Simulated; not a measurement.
**BH₆NO₃: a few steps of dynamics**

Aim: follow BH₆NO₃ for 30 steps with a Langevin thermostat (1000 K) and see how far bonds stretch and how energy moves between motion and potential.

Method: BLYP/6-31G*; program: unnamed code, Gaussian basis.

## 1. Structure used throughout

The geometry comes from an earlier relaxation with PBE0-D4 in a triple-zeta def2 set; it is a stationary point, not always the lowest conformer.

11 atoms, charge 0, spin multiplicity 1.

Atoms are counted from 1 here; the program's logs count them from 0.

Bond lengths: N1–B2 1.725 Å, N1–H6 1.014 Å, N1–H7 1.014 Å, N1–H8 1.014 Å, B2–O3 1.428 Å, B2–O4 1.428 Å, B2–O5 1.428 Å, O3–H9 0.958 Å, O4–H10 0.958 Å, O5–H11 0.958 Å. Angles: B2–N1–H6 109.8°, B2–N1–H7 109.8°, B2–N1–H8 109.8°, H6–N1–H7 109.2°, H6–N1–H8 109.2°, H7–N1–H8 109.2°, N1–B2–O3 102.9°, N1–B2–O4 102.9°, N1–B2–O5 102.9°, O3–B2–O4 115.2°, O3–B2–O5 115.2°, O4–B2–O5 115.2°, B2–O3–H9 109.3°, B2–O4–H10 109.3°, B2–O5–H11 109.3°.

## 2. The run

in.yaml reads:

```yaml
crystal:
  periodic: [false, false, false]
  atoms:
    - {symbol: N, position_ang: [-1.252035, 0.342140, 0.139124]}
    - {symbol: B, position_ang: [0.401508, -0.114410, -0.041287]}
    - {symbol: O, position_ang: [0.646290, -0.896717, 1.128558]}
    - {symbol: O, position_ang: [1.077352, 1.143354, -0.082951]}
    - {symbol: O, position_ang: [0.399324, -0.843440, -1.269689]}
    - {symbol: H, position_ang: [-1.336513, 1.043661, 0.866190]}
    - {symbol: H, position_ang: [-1.805733, -0.468516, 0.392401]}
    - {symbol: H, position_ang: [-1.599487, 0.723417, -0.733687]}
    - {symbol: H, position_ang: [1.330811, -0.478755, 1.652270]}
    - {symbol: H, position_ang: [1.523103, 1.236267, -0.925689]}
    - {symbol: H, position_ang: [0.680580, -1.744101, -1.104639]}
basis:
  gaussian: {orbitals: "6-31G*"}
hamiltonian: {xc: {name: BLYP}}
md: {timestep: 1 fs, n_steps: 30, ensemble: nvt_langevin, temperature: 1000, initial_velocities: maxwell_boltzmann, friction: 0.01, seed: 676}
```

Run with:

```bash
> dft run in.yaml --threads 4 --pin off --events-out ev --progress --plain --max-ram 10444MiB
```

Standard output:

```text
Functional definition: BLYP
  name "BLYP"
  cite "Becke, Phys. Rev. A 38, 3098 (1988) doi:10.1103/PhysRevA.38.3098"
  cite "Lee, Yang & Parr, Phys. Rev. B 37, 785 (1988) doi:10.1103/PhysRevB.37.785"
  parameter beta = 0.0042
  parameter a = 0.04918
  parameter b = 0.132
  parameter c = 0.2533
  parameter d = 0.349
  exchange = b88_x(beta = beta)
  correlation = lyp_c(a = a, b = b, c = c, d = d)
1006 factors; their error is unknown
mean field evaluation 1: about -8389.2189 eV, gradient 1.0e2 eV
mean field evaluation 2: about -8352.4568 eV, gradient 1.7e2 eV
mean field evaluation 4: about -8406.2382 eV, gradient 9.4e0 eV
mean field evaluation 8: about -8406.4003 eV, gradient 4.0e-2 eV
mean field evaluation 16: about -8406.3494 eV, gradient 2.5e-5 eV
mean field -8406.34935224 eV, -308.9276406665 hartree, gradient 2.5e-5 eV, S^2 0.000000; 0 other end points of the search recorded, 0 dependent functions left out
the calculation of the forces begins
reference -8406.34961184 eV, -308.9276502066 hartree; 21, 21 occupied and 66, 66 virtual orbitals, 1006 factors
md step     0: t =     0.00 fs  T =   909.1 K  F+E_penalty+E_count = -8406.34935224 eV  E_kin = 1.292600 eV  (26 SCF iters)
these checks for a lower state are left out or cut short: starts, cluster_reference, orbital_swaps, neighbouring_geometries, increment
1006 factors; their error is unknown
mean field -8406.28058714 eV, -308.9251135957 hartree, gradient 9.0e-6 eV, S^2 0.000000; 0 other end points of the search recorded, 0 dependent functions left out
the calculation of the forces begins
reference -8406.28084354 eV, -308.9251230184 hartree; 21, 21 occupied and 66, 66 virtual orbitals, 1006 factors
md step     1: t =     1.00 fs  T =   845.7 K  F+E_penalty+E_count = -8406.28058714 eV  E_kin = 1.202491 eV  (29 SCF iters)
these checks for a lower state are left out or cut short: starts, cluster_reference, orbital_swaps, neighbouring_geometries, increment
1006 factors; their error is unknown
mean field -8406.16363855 eV, -308.9208158142 hartree, gradient 1.1e-5 eV, S^2 0.000000; 0 other end points of the search recorded, 0 dependent functions left out
the calculation of the forces begins
reference -8406.16388983 eV, -308.9208250486 hartree; 21, 21 occupied and 66, 66 virtual orbitals, 1006 factors
md step     2: t =     2.00 fs  T =   744.9 K  F+E_penalty+E_count = -8406.16363855 eV  E_kin = 1.059139 eV  (29 SCF iters)
[... from here on, the SCF cycles and remarks between the steps are left out ...]
md step     3: t =     3.00 fs  T =   677.5 K  F+E_penalty+E_count = -8406.03033760 eV  E_kin = 0.963308 eV  (30 SCF iters)
md step     4: t =     4.00 fs  T =   636.4 K  F+E_penalty+E_count = -8405.84604942 eV  E_kin = 0.904823 eV  (31 SCF iters)
md step     5: t =     5.00 fs  T =   543.8 K  F+E_penalty+E_count = -8405.65013370 eV  E_kin = 0.773186 eV  (30 SCF iters)
md step     6: t =     6.00 fs  T =   456.0 K  F+E_penalty+E_count = -8405.52245699 eV  E_kin = 0.648313 eV  (30 SCF iters)
md step     7: t =     7.00 fs  T =   444.8 K  F+E_penalty+E_count = -8405.45824421 eV  E_kin = 0.632503 eV  (31 SCF iters)
md step     8: t =     8.00 fs  T =   490.8 K  F+E_penalty+E_count = -8405.45993872 eV  E_kin = 0.697869 eV  (31 SCF iters)
md step     9: t =     9.00 fs  T =   588.5 K  F+E_penalty+E_count = -8405.57053908 eV  E_kin = 0.836704 eV  (29 SCF iters)
md step    10: t =    10.00 fs  T =   632.0 K  F+E_penalty+E_count = -8405.63217959 eV  E_kin = 0.898589 eV  (29 SCF iters)
md step    11: t =    11.00 fs  T =   643.2 K  F+E_penalty+E_count = -8405.62762313 eV  E_kin = 0.914605 eV  (30 SCF iters)
md step    12: t =    12.00 fs  T =   636.7 K  F+E_penalty+E_count = -8405.70032703 eV  E_kin = 0.905334 eV  (30 SCF iters)
md step    13: t =    13.00 fs  T =   743.2 K  F+E_penalty+E_count = -8405.77412656 eV  E_kin = 1.056761 eV  (30 SCF iters)
md step    14: t =    14.00 fs  T =   686.6 K  F+E_penalty+E_count = -8405.74799423 eV  E_kin = 0.976219 eV  (30 SCF iters)
md step    15: t =    15.00 fs  T =   651.0 K  F+E_penalty+E_count = -8405.65389627 eV  E_kin = 0.925570 eV  (30 SCF iters)
md step    16: t =    16.00 fs  T =   571.8 K  F+E_penalty+E_count = -8405.60426179 eV  E_kin = 0.812994 eV  (30 SCF iters)
md step    17: t =    17.00 fs  T =   619.6 K  F+E_penalty+E_count = -8405.65997160 eV  E_kin = 0.880931 eV  (28 SCF iters)
md step    18: t =    18.00 fs  T =   641.1 K  F+E_penalty+E_count = -8405.75848050 eV  E_kin = 0.911497 eV  (30 SCF iters)
md step    19: t =    19.00 fs  T =   611.4 K  F+E_penalty+E_count = -8405.73705997 eV  E_kin = 0.869308 eV  (30 SCF iters)
md step    20: t =    20.00 fs  T =   552.4 K  F+E_penalty+E_count = -8405.57397769 eV  E_kin = 0.785460 eV  (30 SCF iters)
md step    21: t =    21.00 fs  T =   480.4 K  F+E_penalty+E_count = -8405.52082239 eV  E_kin = 0.683110 eV  (30 SCF iters)
md step    22: t =    22.00 fs  T =   581.8 K  F+E_penalty+E_count = -8405.71869975 eV  E_kin = 0.827292 eV  (30 SCF iters)
md step    23: t =    23.00 fs  T =   666.3 K  F+E_penalty+E_count = -8405.83569603 eV  E_kin = 0.947321 eV  (30 SCF iters)
md step    24: t =    24.00 fs  T =   644.7 K  F+E_penalty+E_count = -8405.74538320 eV  E_kin = 0.916634 eV  (29 SCF iters)
md step    25: t =    25.00 fs  T =   535.7 K  F+E_penalty+E_count = -8405.59947571 eV  E_kin = 0.761755 eV  (28 SCF iters)
md step    26: t =    26.00 fs  T =   479.8 K  F+E_penalty+E_count = -8405.54786244 eV  E_kin = 0.682175 eV  (30 SCF iters)
md step    27: t =    27.00 fs  T =   555.8 K  F+E_penalty+E_count = -8405.66601865 eV  E_kin = 0.790317 eV  (30 SCF iters)
md step    28: t =    28.00 fs  T =   738.0 K  F+E_penalty+E_count = -8405.83146887 eV  E_kin = 1.049318 eV  (30 SCF iters)
md step    29: t =    29.00 fs  T =   748.8 K  F+E_penalty+E_count = -8405.85283242 eV  E_kin = 1.064760 eV  (30 SCF iters)
these checks for a lower state are left out or cut short: starts, cluster_reference, orbital_swaps, neighbouring_geometries, increment
1006 factors; their error is unknown
mean field -8405.71202924 eV, -308.9042194784 hartree, gradient 9.0e-6 eV, S^2 0.000000; 0 other end points of the search recorded, 0 dependent functions left out
the calculation of the forces begins
reference -8405.71228734 eV, -308.9042289634 hartree; 21, 21 occupied and 66, 66 virtual orbitals, 1006 factors
1006 factors; their error is unknown
mean field evaluation 256: about -8405.7595 eV, gradient 8.4e-1 eV
mean field -8405.71202924 eV, -308.9042194784 hartree, gradient 1.3e-5 eV, S^2 0.000000; 1 other end points of the search recorded, 0 dependent functions left out
the calculation of the forces begins
reference -8405.71228734 eV, -308.9042289634 hartree; 21, 21 occupied and 66, 66 virtual orbitals, 1006 factors
md step    30: t =    30.00 fs  T =   669.3 K  F+E_penalty+E_count = -8405.71202924 eV  E_kin = 0.951658 eV  (28 SCF iters)
Total energy: -8405.71228734 eV, -308.9042289634 hartree
Atom 0 at    -1.451178     0.150456     0.054675 Å, force     1.936595     0.038338     2.848001 eV/Å
Atom 1 at     0.387094    -0.158271     0.015329 Å, force     0.535070    -0.726512    -1.949055 eV/Å
Atom 2 at     0.635054    -0.894423     1.258865 Å, force     0.784935     1.314891     0.302770 eV/Å
Atom 3 at     0.783497     1.230349    -0.079092 Å, force    -1.202970    -0.952286     2.076371 eV/Å
Atom 4 at     0.508716    -0.947212    -1.323447 Å, force    -0.200204     1.713780     1.920480 eV/Å
Atom 5 at    -1.570656     0.614147     0.965249 Å, force     0.189164     0.581197    -0.061163 eV/Å
Atom 6 at    -1.954261    -0.669107     0.236513 Å, force    -1.133255    -2.381990    -0.162345 eV/Å
Atom 7 at    -1.941102     0.676064    -0.605239 Å, force    -0.827789     1.368066    -2.000290 eV/Å
Atom 8 at     1.267946    -0.386302     1.904896 Å, force    -1.439587    -0.807610    -1.709784 eV/Å
Atom 9 at     1.360907     1.428334    -0.788811 Å, force     1.237310     0.059226    -1.713204 eV/Å
Atom 10 at     0.691200    -1.892285    -1.196717 Å, force     0.120732    -0.207100     0.448219 eV/Å
Dipole moment:    -0.588641     0.131866     0.206782 e Å
```

It took 20 s on 4 threads of Intel Xeon Platinum 8488C, shared host.

## 3. Frames and traces

One row in 2; energies are counted from the first frame:

```csv
time (fs),T (K),potential (meV),N1–H8 (Å)
0.0,909,0.0,1.014
2.0,745,185.7,0.992
4.0,636,503.3,1.050
6.0,456,826.9,1.100
8.0,491,889.4,1.083
10.0,632,717.2,1.008
12.0,637,649.0,0.976
14.0,687,601.4,1.046
16.0,572,745.1,1.102
18.0,641,590.9,1.064
20.0,552,775.4,0.958
22.0,582,630.7,0.963
24.0,645,604.0,1.091
26.0,480,801.5,1.156
28.0,738,517.9,1.087
30.0,669,637.3,0.976
```

Positions (Å) and forces (eV/Å) at 30.0 fs:

```xyz
11

N    -1.451    0.150    0.055    1.937    0.038    2.848
B     0.387   -0.158    0.015    0.535   -0.727   -1.949
O     0.635   -0.894    1.259    0.785    1.315    0.303
O     0.783    1.230   -0.079   -1.203   -0.952    2.076
O     0.509   -0.947   -1.323   -0.200    1.714    1.920
H    -1.571    0.614    0.965    0.189    0.581   -0.061
H    -1.954   -0.669    0.237   -1.133   -2.382   -0.162
H    -1.941    0.676   -0.605   -0.828    1.368   -2.000
H     1.268   -0.386    1.905   -1.440   -0.808   -1.710
H     1.361    1.428   -0.789    1.237    0.059   -1.713
H     0.691   -1.892   -1.197    0.121   -0.207    0.448
```

## 4. Outcome

| quantity | value |
| --- | --- |
| length | 30 steps of 1.0 fs |
| temperature, first and last frame | 909, 669 K |
| temperature, second half | mean 609 K, from 480 to 749 K |
| swing of the potential | 891 meV |
| range of N1–H8 | 0.934 to 1.156 Å |

What this shows: The temperature starts at 909 K and ranges from 445 to 909 K; in so small a system it swings widely. N1–H8 swings most, by 0.22 Å; no bond breaks. A run of 30 fs gives no averages.
